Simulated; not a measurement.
# C2H8ClFMoO4: single points with varied inputs, part 2 of 2

Gaussian basis; the settings change from run to run. Earlier steps stand in the parts before.

### 7 B3LYP5/def2-TZVPP

Options: atoms shaken by 0.03 Å, relativity set to scalar.

Contents of in.yaml:

```yaml
crystal:
  periodic: [false, false, false]
  atoms:
    - {symbol: C, position_ang: [-1.192668, 0.395865, 2.547247]}
    - {symbol: O, position_ang: [-1.119325, 0.042185, 1.209085]}
    - {symbol: Mo, position_ang: [0.335315, -0.140164, 0.037590]}
    - {symbol: O, position_ang: [0.169544, -1.914627, -0.683307]}
    - {symbol: O, position_ang: [0.882418, 1.481085, 0.856808]}
    - {symbol: F, position_ang: [1.223215, -1.100847, 1.462134]}
    - {symbol: Cl, position_ang: [2.469957, 0.030566, -0.954175]}
    - {symbol: O, position_ang: [-0.407607, 0.433767, -1.463360]}
    - {symbol: C, position_ang: [-0.434119, 0.121415, -2.806910]}
    - {symbol: H, position_ang: [-0.685249, -0.437175, 3.091016]}
    - {symbol: H, position_ang: [-0.686645, 1.349822, 2.705919]}
    - {symbol: H, position_ang: [-2.261913, 0.411034, 2.853962]}
    - {symbol: H, position_ang: [0.807453, -2.506490, -0.383547]}
    - {symbol: H, position_ang: [1.970805, 1.715716, 0.754091]}
    - {symbol: H, position_ang: [-0.550074, -0.977321, -2.852529]}
    - {symbol: H, position_ang: [-1.279356, 0.575462, -3.295611]}
    - {symbol: H, position_ang: [0.498019, 0.471177, -3.287933]}
basis:
  gaussian: {orbitals: def2-TZVPP}
hamiltonian: {xc: {name: B3LYP5}, pseudopotentials: {relativity: scalar}}
```

On the command line:

```bash
$ dft run in.yaml --threads 4 --pin off --events-out ev --progress --plain --max-ram 66560MiB --backend cuda --devices 0, --max-vram 37GiB
```

The program printed, cut to the lines that bear on the results:

```text
Functional definition: B3LYP5
  name "B3LYP5"
  cite "Stephens, Devlin, Chabalowski & Frisch, J. Phys. Chem. 98, 11623 (1994) doi:10.1021/j100096a001"
  cite "Becke, Phys. Rev. A 38, 3098 (1988) doi:10.1103/PhysRevA.38.3098"
  cite "Lee, Yang & Parr, Phys. Rev. B 37, 785 (1988) doi:10.1103/PhysRevB.37.785"
  cite "Vosko, Wilk & Nusair, Can. J. Phys. 58, 1200 (1980) doi:10.1139/p80-159"
[...]
2267 factors; their error is unknown
[...]
mean field -27533.09582370 eV, -1011.8226089185 hartree, gradient 3.6e-5 eV, S^2 0.000000; 0 other end points of the search recorded, 0 dependent functions left out
reference -27533.09619840 eV, -1011.8226226884 hartree; 46, 46 occupied and 381, 381 virtual orbitals, 2267 factors
Total energy: -27533.09619840 eV, -1011.8226226884 hartree
Relativity: scalar
```

Wall time 11 s (1 × H100 (card shared with other runs) with 4 threads, shared host).

### 8 r2SCAN0/def2-mTZVPP

Options: multiplicity 3, atoms shaken by 0.03 Å, D3(BJ) with three-body dispersion.

Contents of in.yaml:

```yaml
crystal:
  periodic: [false, false, false]
  atoms:
    - {symbol: C, position_ang: [-1.165189, 0.384208, 2.538198]}
    - {symbol: O, position_ang: [-1.062369, -0.010425, 1.197654]}
    - {symbol: Mo, position_ang: [0.381198, -0.111980, 0.087866]}
    - {symbol: O, position_ang: [0.223302, -1.848379, -0.685938]}
    - {symbol: O, position_ang: [1.007710, 1.481931, 0.927216]}
    - {symbol: F, position_ang: [1.132636, -1.127601, 1.483996]}
    - {symbol: Cl, position_ang: [2.513096, 0.052813, -0.970010]}
    - {symbol: O, position_ang: [-0.404546, 0.492712, -1.427458]}
    - {symbol: C, position_ang: [-0.427813, 0.090686, -2.779746]}
    - {symbol: H, position_ang: [-0.740330, -0.380073, 3.167906]}
    - {symbol: H, position_ang: [-0.713706, 1.326976, 2.722473]}
    - {symbol: H, position_ang: [-2.262826, 0.445797, 2.855896]}
    - {symbol: H, position_ang: [0.818354, -2.570966, -0.385250]}
    - {symbol: H, position_ang: [1.839375, 1.739552, 0.715405]}
    - {symbol: H, position_ang: [-0.495891, -0.979627, -2.902120]}
    - {symbol: H, position_ang: [-1.278469, 0.571547, -3.269801]}
    - {symbol: H, position_ang: [0.472283, 0.461143, -3.200952]}
basis:
  gaussian: {orbitals: def2-mTZVPP}
magnetization: {spin_polarized: true, initial_magnetization: 2}
hamiltonian: {xc: {name: r2SCAN0}, dispersion: d3bjatm}
```

On the command line:

```bash
$ dft run in.yaml --threads 4 --pin off --events-out ev --progress --plain --max-ram 66560MiB --backend cpu
```

The program printed, cut to the lines that bear on the results:

```text
Functional definition: r2SCAN0
  name "r2SCAN0"
  cite "Bursch, Neugebauer, Ehlert & Grimme, J. Chem. Phys. 156, 134105 (2022) doi:10.1063/5.0086040"
  cite "Furness, Kaplan, Ning, Perdew & Sun, J. Phys. Chem. Lett. 11, 8208 (2020) doi:10.1021/acs.jpclett.0c02405"
  cite "Furness, Kaplan, Ning, Perdew & Sun, J. Phys. Chem. Lett. 11, 9248 (2020) doi:10.1021/acs.jpclett.0c03077"
  parent r2scan
[...]
2248 factors; their error is unknown
[...]
mean field -27484.67546991 eV, -1010.0431937372 hartree, gradient 1.7e-5 eV, S^2 2.015539; 6 other end points of the search recorded, 0 dependent functions left out
reference -27484.67549076 eV, -1010.0431945033 hartree; 47, 45 occupied and 211, 213 virtual orbitals, 2248 factors
Total energy: -27484.84937396 eV, -1010.0495845930 hartree
```

It took 2.3 min on 4 threads, shared host; peak memory 2.4 GiB.

⟨S²⟩ 2.016.

### 9 r2SCANh/cc-pVTZ-DK

Contents of in.yaml:

```yaml
crystal:
  periodic: [false, false, false]
  atoms:
    - {symbol: C, position_ang: [-1.196200, 0.372864, 2.554490]}
    - {symbol: O, position_ang: [-1.072877, 0.041965, 1.198971]}
    - {symbol: Mo, position_ang: [0.372798, -0.124302, 0.096947]}
    - {symbol: O, position_ang: [0.232582, -1.835147, -0.697277]}
    - {symbol: O, position_ang: [0.975575, 1.483618, 0.882028]}
    - {symbol: F, position_ang: [1.219987, -1.133038, 1.455107]}
    - {symbol: Cl, position_ang: [2.522084, 0.016300, -0.956366]}
    - {symbol: O, position_ang: [-0.409769, 0.447035, -1.437897]}
    - {symbol: C, position_ang: [-0.424191, 0.101865, -2.790592]}
    - {symbol: H, position_ang: [-0.704012, -0.396059, 3.157671]}
    - {symbol: H, position_ang: [-0.706852, 1.336519, 2.729258]}
    - {symbol: H, position_ang: [-2.256301, 0.431835, 2.805844]}
    - {symbol: H, position_ang: [0.813757, -2.520012, -0.350781]}
    - {symbol: H, position_ang: [1.894756, 1.735622, 0.747319]}
    - {symbol: H, position_ang: [-0.484450, -0.987084, -2.877733]}
    - {symbol: H, position_ang: [-1.282978, 0.576598, -3.268252]}
    - {symbol: H, position_ang: [0.506081, 0.451431, -3.248746]}
basis:
  gaussian: {orbitals: cc-pVTZ-DK}
hamiltonian: {xc: {name: r2SCANh}}
```

On the command line:

```bash
$ dft run in.yaml --threads 4 --pin off --events-out ev --progress --plain --max-ram 66560MiB --backend cuda --devices 0, --max-vram 37GiB
```

The program printed, cut to the lines that bear on the results:

```text
Functional definition: r2SCANh
  name "r2SCANh"
  cite "Bursch, Neugebauer, Ehlert & Grimme, J. Chem. Phys. 156, 134105 (2022) doi:10.1063/5.0086040"
  cite "Furness, Kaplan, Ning, Perdew & Sun, J. Phys. Chem. Lett. 11, 8208 (2020) doi:10.1021/acs.jpclett.0c02405"
  cite "Furness, Kaplan, Ning, Perdew & Sun, J. Phys. Chem. Lett. 11, 9248 (2020) doi:10.1021/acs.jpclett.0c03077"
  parent r2scan
[...]
2543 factors; their error is unknown
[...]
mean field -135845.48400468 eV, -4992.2294577958 hartree, gradient 6.5e-5 eV, S^2 0.000000; 0 other end points of the search recorded, 0 dependent functions left out
reference -135845.48403238 eV, -4992.2294588137 hartree; 60, 60 occupied and 373, 373 virtual orbitals, 2543 factors
Total energy: -135845.48403238 eV, -4992.2294588137 hartree
Relativity: scalar
```

Run time: 13 s. Hardware: 1 × H100 (card shared with other runs) with 4 threads, shared host.

### 10 HF/x2c-TZVPPall

This run has charge +1, multiplicity 2, atoms shaken by 0.03 Å.

Contents of in.yaml:

```yaml
crystal:
  periodic: [false, false, false]
  atoms:
    - {symbol: C, position_ang: [-1.152397, 0.379804, 2.554179]}
    - {symbol: O, position_ang: [-1.116770, 0.094878, 1.184644]}
    - {symbol: Mo, position_ang: [0.360221, -0.126121, 0.117507]}
    - {symbol: O, position_ang: [0.302966, -1.873147, -0.690218]}
    - {symbol: O, position_ang: [0.946979, 1.478558, 0.918349]}
    - {symbol: F, position_ang: [1.239073, -1.152663, 1.463361]}
    - {symbol: Cl, position_ang: [2.576484, 0.044139, -0.974744]}
    - {symbol: O, position_ang: [-0.452680, 0.404267, -1.439184]}
    - {symbol: C, position_ang: [-0.415235, 0.124541, -2.774165]}
    - {symbol: H, position_ang: [-0.732926, -0.395456, 3.177049]}
    - {symbol: H, position_ang: [-0.738419, 1.331753, 2.741242]}
    - {symbol: H, position_ang: [-2.248637, 0.375752, 2.818635]}
    - {symbol: H, position_ang: [0.849011, -2.527477, -0.328528]}
    - {symbol: H, position_ang: [1.899574, 1.771061, 0.736331]}
    - {symbol: H, position_ang: [-0.518325, -1.058570, -2.940494]}
    - {symbol: H, position_ang: [-1.276989, 0.605019, -3.230018]}
    - {symbol: H, position_ang: [0.515522, 0.466872, -3.266406]}
basis:
  gaussian: {orbitals: x2c-TZVPPall}
total_charge: 1
magnetization: {spin_polarized: true, initial_magnetization: 1}
hamiltonian: {xc: {name: HF}}
output: {forces: true}
```

The command is unchanged.

The program printed, cut to the lines that bear on the results:

```text
Functional definition: HF
  name "HF"
  cite "Fock, Z. Phys. 61, 126 (1930) doi:10.1007/BF01340294"
  parent pbe
[...]
2934 factors; their error is unknown
[...]
mean field -135693.80265414 eV, -4986.6552709768 hartree, gradient 3.3e-6 eV, S^2 1.454887; 6 other end points of the search recorded, 0 dependent functions left out
[...]
reference -135693.80265414 eV, -4986.6552709768 hartree; 60, 59 occupied and 390, 391 virtual orbitals, 2934 factors
Total energy: -135693.80265414 eV, -4986.6552709768 hartree
Relativity: scalar
Atom 0 at    -1.152397     0.379804     2.554179 Å, force    -4.166008    -1.262175     2.337634 eV/Å
Atom 1 at    -1.116770     0.094878     1.184644 Å, force    -1.760097     0.247264     1.695898 eV/Å
Atom 2 at     0.360221    -0.126121     0.117507 Å, force     5.746501     5.761648    -2.565053 eV/Å
[...]
Atom 7 at    -0.452680     0.404267    -1.439184 Å, force     1.741146    -0.939436     3.947349 eV/Å
Atom 8 at    -0.415235     0.124541    -2.774165 Å, force    -0.554372    -2.827192    -2.883462 eV/Å
Atom 9 at    -0.732926    -0.395456     3.177049 Å, force     0.847076    -0.035898    -0.599240 eV/Å
Atom 10 at    -0.738419     1.331753     2.741242 Å, force     0.687827     0.876221    -0.280945 eV/Å
Atom 11 at    -2.248637     0.375752     2.818635 Å, force     1.414243     0.447452    -0.374690 eV/Å
Atom 12 at     0.849011    -2.527477    -0.328528 Å, force     1.330757    -1.751158     0.773990 eV/Å
Atom 13 at     1.899574     1.771061     0.736331 Å, force    -2.997814    -0.898046     0.519014 eV/Å
Atom 14 at    -0.518325    -1.058570    -2.940494 Å, force     0.277184     3.004105     0.318836 eV/Å
Atom 15 at    -1.276989     0.605019    -3.230018 Å, force     0.285274    -0.159141    -0.046087 eV/Å
Atom 16 at     0.515522     0.466872    -3.266406 Å, force    -0.675699    -0.178408     0.755902 eV/Å
Dipole moment:    -1.230113    -0.442867     0.346140 e Å
```

It took 3.6 min on 1 × H100 (card shared with other runs) with 4 threads, shared host; peak host memory 1.3 GiB.

Largest force 8.532 eV/Å, ⟨S²⟩ 1.455. The spin excess of 0.70 shows a contaminated determinant.

### 11 The runs in one table

| level | charge | multiplicity | geometry | functions | energy (eV) | time |
| --- | --- | --- | --- | --- | --- | --- |
| B3LYP5/def2-TZVPP | 0 | 1 | relaxed, point charge | 427 | -27491.600 | 12 s |
| BHLYP/def2-TZVP | 0 | 1 | shaken | 342 | -27484.318 | 11 s |
| BLYP/ANO-RCC-VTZP | 0 | 1 | relaxed | 424 | -132204.288 | 2.3 min |
| PBE0-DH/def2-SVPD | 0 | 1 | relaxed | 280 | -27500.104 | 36 s |
| r2SCANh/x2c-TZVPPall | 0 | 3 | relaxed | 450 | -135845.416 | 56 s |
| B3LYP5/def2-TZVPP | 0 | 1 | shaken | 427 | -27533.096 | 11 s |
| r2SCAN0/def2-mTZVPP | 0 | 3 | shaken | 258 | -27484.849 | 2.3 min |
| r2SCANh/cc-pVTZ-DK | 0 | 1 | relaxed | 433 | -135845.484 | 13 s |
| HF/x2c-TZVPPall | 1 | 2 | shaken | 450 | -135693.803 | 3.6 min |

### 12 Outcome

This closing draws on all 2 parts.

```
                                         quantity                     value
                                             runs                         9
                                         quickest   B3LYP5/def2-TZVPP, 11 s
                                          slowest  HF/x2c-TZVPPall, 3.6 min
spread of total energies, same state and geometry               108345.4 eV
```

What this shows: Run time spans a factor of 20, from B3LYP5/def2-TZVPP to HF/x2c-TZVPPall. The jobs differ in tasks and options as well as level. The totals spread over 108345 eV; they can't be compared across methods or bases. Some of these runs are scalar-relativistic and others not, which shifts the totals of all-electron atoms past neon by eV; core potentials, where a basis has them, take the core out of the total altogether.

Hardware used for the timed runs behind this: 4 threads (processor not recorded), plus one NVIDIA H100 GPU for 7 of the runs. Some GPUs were shared, and the program was a development build.
